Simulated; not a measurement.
# AsH₃ (singlet): correlated methods under varied settings at distance As1–H4 = 1.522 Å

What do other methods and options give for AsH₃ (singlet) at this geometry, and how long do they take?

Program: an electronic-structure code, Gaussian basis. Level of theory: the settings change from run to run. These are calculated values, not measurements.

20 further runs of the same task are left out: 15 that didn't finish, 5 set aside as unsound or not needed.

**1. The system**

The geometry derives from a PBE0/def2-TZVP stationary point (not a proven minimum). One bond is set to the value named and the two fragments are kept rigid. No spin-orbit coupling is included. The filled d shell of As may be among the frozen orbitals whatever the setting's name suggests; the logs give the count.

4 atoms, charge 0, spin multiplicity 1.

Atoms are counted from 1 here; the program's logs count them from 0.

Bond lengths: As1–H2 1.522 Å, As1–H3 1.522 Å, As1–H4 1.522 Å. Angles: H2–As1–H3 92.0°, H2–As1–H4 92.0°, H3–As1–H4 92.0°.

**2. CISD/cc-pVTZ**

Contents of in.yaml:

```yaml
crystal:
  periodic: [false, false, false]
  atoms:
    - {symbol: As, position_ang: [0.000180, 0.000018, -0.032875]}
    - {symbol: H, position_ang: [1.259297, 0.013995, 0.821503]}
    - {symbol: H, position_ang: [-0.648855, 1.086822, 0.811601]}
    - {symbol: H, position_ang: [-0.623856, -1.102121, 0.810570]}
basis:
  gaussian: {orbitals: cc-pVTZ}
hamiltonian: {pseudopotentials: {relativity: scalar}}
correlation: {active_space: {ras: {orbitals: [4, 0, 67], electrons: 8, max_holes: 2, max_particles: 2}, fixed_orbitals: true}}
```

Started as:

```sh
$ dft run in.yaml --threads 1 --pin off --events-out ev --progress --plain --max-ram 2393MiB
```

The program printed:

```text
Functional definition: HF
  name "HF"
  cite "Fock, Z. Phys. 61, 126 (1930) doi:10.1007/BF01340294"
  parent pbe
  exchange = exact_x
  correlation = 0
504 factors; integrals over basis functions are off by at most 8.5e-4 eV
mean field evaluation 1: about -61372.4255 eV, gradient 8.6e0 eV
mean field evaluation 2: about -61372.4414 eV, gradient 8.6e0 eV
mean field evaluation 4: about -61372.9129 eV, gradient 7.8e-1 eV
mean field evaluation 8: about -61372.9154 eV, gradient 7.9e-4 eV
mean field -61372.91537133 eV, -2255.4130398401 hartree, gradient 2.8e-6 eV, S^2 0.000000; 0 other end points of the search recorded, 0 dependent functions left out
reference -61372.91537133 eV, -2255.4130398401 hartree; 18, 18 occupied and 67, 67 virtual orbitals, 504 factors
state -61377.65881857 eV, -2255.5873583112 hartree
Total energy: -61377.65881857 eV, -2255.5873583112 hartree
Relativity: scalar
```

Wall time 2 s (1 thread of Arm Neoverse V2, shared host).

From the report: 49,811 determinants.

**3. CISD/x2c-TZVPPall**

Contents of in.yaml:

```yaml
crystal:
  periodic: [false, false, false]
  atoms:
    - {symbol: As, position_ang: [0.000180, 0.000018, -0.032875]}
    - {symbol: H, position_ang: [1.259297, 0.013995, 0.821503]}
    - {symbol: H, position_ang: [-0.648855, 1.086822, 0.811601]}
    - {symbol: H, position_ang: [-0.623856, -1.102121, 0.810570]}
basis:
  gaussian: {orbitals: x2c-TZVPPall}
correlation: {active_space: {ras: {orbitals: [4, 0, 72], electrons: 8, max_holes: 2, max_particles: 2}, fixed_orbitals: true}}
```

Launched as before.

The program printed:

```text
Functional definition: HF
  name "HF"
  cite "Fock, Z. Phys. 61, 126 (1930) doi:10.1007/BF01340294"
  parent pbe
  exchange = exact_x
  correlation = 0
544 factors; integrals over basis functions are off by at most 9.9e-4 eV
mean field evaluation 1: about -61517.7805 eV, gradient 8.6e0 eV
mean field evaluation 2: about -61517.8431 eV, gradient 8.7e0 eV
mean field evaluation 4: about -61518.3150 eV, gradient 6.7e-1 eV
mean field evaluation 8: about -61518.3166 eV, gradient 3.5e-2 eV
mean field -61518.31656468 eV, -2260.7564351393 hartree, gradient 1.9e-6 eV, S^2 0.000000; 0 other end points of the search recorded, 0 dependent functions left out
reference -61518.31656468 eV, -2260.7564351393 hartree; 18, 18 occupied and 72, 72 virtual orbitals, 544 factors
state -61523.04439466 eV, -2260.9301796863 hartree
Total energy: -61523.04439466 eV, -2260.9301796863 hartree
Relativity: scalar
```

Run time: 2.4 s. Hardware: 1 thread of Arm Neoverse V2, shared host; peak memory 0.26 GiB.

From the report: 57,517 determinants.

**4. BCCD on RHF/def2-SVP**

Edit in.yaml of step 3 so:

```diff
@@ -8,3 +8,5 @@
 basis:
-  gaussian: {orbitals: x2c-TZVPPall}
-correlation: {active_space: {ras: {orbitals: [4, 0, 72], electrons: 8, max_holes: 2, max_particles: 2}, fixed_orbitals: true}}
+  gaussian: {orbitals: def2-SVP}
+magnetization: {spin_polarized: false}
+correlation: {method: bccd, electrons: valence, diis_vectors: 2}
+scf: {omitted_lower_state_checks: [cluster_reference]}
```

The command is unchanged.

The program printed, shortened:

```text
Functional definition: HF
  name "HF"
  cite "Fock, Z. Phys. 61, 126 (1930) doi:10.1007/BF01340294"
  parent pbe
[...]
469 factors; integrals over basis functions are off by at most 1.1e-3 eV
[...]
mean field -60835.16044726 eV, -2235.6509108840 hartree, gradient 2.8e-6 eV, S^2 0.000000; 0 other end points of the search recorded, 0 dependent functions left out
9 core orbitals not correlated: weight in the atoms' cores, before any rotation towards them, 1.000 or more for the frozen orbitals, at most 0.000 for the correlated occupied ones
reference -60835.16044726 eV, -2235.6509108840 hartree; 9, 9 occupied and 29, 29 virtual orbitals, 469 factors
second order -6.81322754 eV of doubles, -0.00000000 eV of singles
cycle   1  -6.99135075 eV  change   -1.8e-1 eV  update   6.3e-2
[...]
cycle  10  -7.26923008 eV  change   -5.2e-6 eV  update   7.7e-6
Total energy: -60842.42967734 eV, -2235.9180501621 hartree
Checks for a lower state left out: cluster_reference
```

It took 0.48 s on 1 thread of Arm Neoverse V2, shared host.

From the report: correlation -7.2692 eV; largest double amplitude 0.05.

**5. NEVPT2(2,8)/6-31G**

Contents of in.yaml:

```yaml
crystal:
  periodic: [false, false, false]
  atoms:
    - {symbol: As, position_ang: [0.000180, 0.000018, -0.032875]}
    - {symbol: H, position_ang: [1.259297, 0.013995, 0.821503]}
    - {symbol: H, position_ang: [-0.648855, 1.086822, 0.811601]}
    - {symbol: H, position_ang: [-0.623856, -1.102121, 0.810570]}
basis:
  gaussian: {orbitals: 6-31G}
hamiltonian: {pseudopotentials: {relativity: none}}
correlation: {method: sc_nevpt2, electrons: all, active_space: {window: {electrons: 2, orbitals: 8}}}
```

Same command.

The program printed, shortened:

```text
Functional definition: HF
  name "HF"
  cite "Fock, Z. Phys. 61, 126 (1930) doi:10.1007/BF01340294"
  parent pbe
[...]
346 factors; integrals over basis functions are off by at most 3.3e-4 eV
[...]
mean field -60832.59692094 eV, -2235.5567030293 hartree, gradient 2.4e-6 eV, S^2 0.000000; 0 other end points of the search recorded, 0 dependent functions left out
reference -60832.59692094 eV, -2235.5567030293 hartree; 18, 18 occupied and 17, 17 virtual orbitals, 346 factors
state -60833.13013883 eV, -2235.5762984255 hartree
state -60833.13013883 eV, -2235.5762984255 hartree; corrected -60840.08890135 eV, -2235.8320282313 hartree
state -60832.88384565 eV, -2235.5672473178 hartree
state -60832.88384565 eV, -2235.5672473178 hartree; corrected -60840.24286428 eV, -2235.8376862646 hartree
state -60832.88384565 eV, -2235.5672473178 hartree; corrected -60840.24286428 eV, -2235.8376862646 hartree
the orbitals are reached from a further start. From the first start the search ends at -60833.13013341 eV, -2235.5762982262 hartree
WARN: 3 active orbitals are nearly empty or full. The corrections depend on them more than the energy does, and are more stable in an active space without them
WARN: the results are in doubt because another end's mean lies 0.246 eV lower, and its corrected mean 0.154 eV higher
Total energy: -60840.24286428 eV, -2235.8376862646 hartree
In doubt: another end's mean lies 0.246 eV lower, and its corrected mean 0.154 eV higher
```

Run time: 5 s. Hardware: 1 thread of Arm Neoverse V2, shared host.

From the report: 40 determinants; active occupations 1.98, 0.01, 0.01, 0.00, 0.00, 0.00, 0.00, 0.00. Mind the lines of doubt at the end of the log.

**6. CCSDT on RHF/def2-SVPD**

Edit in.yaml of step 5 so:

```diff
@@ -8,4 +8,5 @@
 basis:
-  gaussian: {orbitals: 6-31G}
-hamiltonian: {pseudopotentials: {relativity: none}}
-correlation: {method: sc_nevpt2, electrons: all, active_space: {window: {electrons: 2, orbitals: 8}}}
+  gaussian: {orbitals: def2-SVPD}
+magnetization: {spin_polarized: false}
+correlation: {method: ccsdt, electrons: outside_noble_gas}
+accuracy: high
```

Same command.

The program printed, shortened:

```text
Functional definition: HF
  name "HF"
  cite "Fock, Z. Phys. 61, 126 (1930) doi:10.1007/BF01340294"
  parent pbe
[...]
1186 factors; integrals over basis functions are off by at most 4.7e-9 eV
[...]
mean field -60835.19415916 eV, -2235.6521497734 hartree, gradient 1.1e-8 eV, S^2 0.000000; 0 other end points of the search recorded, 0 dependent functions left out
14 core orbitals not correlated: weight in the atoms' cores, before any rotation towards them, 1.000 or more for the frozen orbitals, at most 0.000 for the correlated occupied ones
reference -60835.19415916 eV, -2235.6521497734 hartree; 4, 4 occupied and 44, 44 virtual orbitals, 1186 factors
second order -3.57869474 eV of doubles, -0.00000000 eV of singles
cycle   1  -4.13472827 eV  change   -5.6e-1 eV  update   6.5e-2
[...]
cycle  19  -4.47730152 eV  change   5.1e-10 eV  update  5.1e-10
Total energy: -60839.67146068 eV, -2235.8166875694 hartree
```

It took 6 s on 1 thread of Arm Neoverse V2, shared host.

From the report: correlation -4.4773 eV; T1 0.013; largest double amplitude 0.04.

**7. NEVPT4(SD)(6,4)/6-31G**

Edit in.yaml of step 6 so:

```diff
@@ -8,5 +8,3 @@
 basis:
-  gaussian: {orbitals: def2-SVPD}
-magnetization: {spin_polarized: false}
-correlation: {method: ccsdt, electrons: outside_noble_gas}
-accuracy: high
+  gaussian: {orbitals: 6-31G}
+correlation: {method: fic_nevpt4_sd, electrons: outside_noble_gas, active_space: {window: {electrons: 6, orbitals: 4}, states: [{multiplicity: 1, weights: [1, 1]}]}}
```

The command is unchanged.

The program printed:

```text
Functional definition: HF
  name "HF"
  cite "Fock, Z. Phys. 61, 126 (1930) doi:10.1007/BF01340294"
  parent pbe
  exchange = exact_x
  correlation = 0
601 factors; integrals over basis functions are off by at most 3.3e-8 eV
mean field evaluation 1: about -60832.2479 eV, gradient 8.2e0 eV
mean field evaluation 2: about -60832.2490 eV, gradient 8.2e0 eV
mean field evaluation 4: about -60832.5968 eV, gradient 4.1e-1 eV
mean field evaluation 8: about -60832.5972 eV, gradient 1.1e-6 eV
mean field -60832.59721992 eV, -2235.5567140167 hartree, gradient 8.8e-7 eV, S^2 0.000000; 0 other end points of the search recorded, 0 dependent functions left out
reference -60832.59721992 eV, -2235.5567140167 hartree; 18, 18 occupied and 17, 17 virtual orbitals, 601 factors
state -60832.81452388 eV, -2235.5646997898 hartree
state -60824.71741310 eV, -2235.2671364574 hartree
state -60832.81452388 eV, -2235.5646997898 hartree; corrected -60834.88237482 eV, -2235.6406919104 hartree
state -60824.71741310 eV, -2235.2671364574 hartree; corrected -60827.05600703 eV, -2235.3530781989 hartree
Total energy: -60830.96919093 eV, -2235.4968850547 hartree
```

Wall time 0.96 s (1 thread of Arm Neoverse V2, shared host).

From the report: 16 determinants; active occupations (of the averaged states) 2.00, 1.98, 1.50, 0.52.

(Continued in part 2 of 2.)
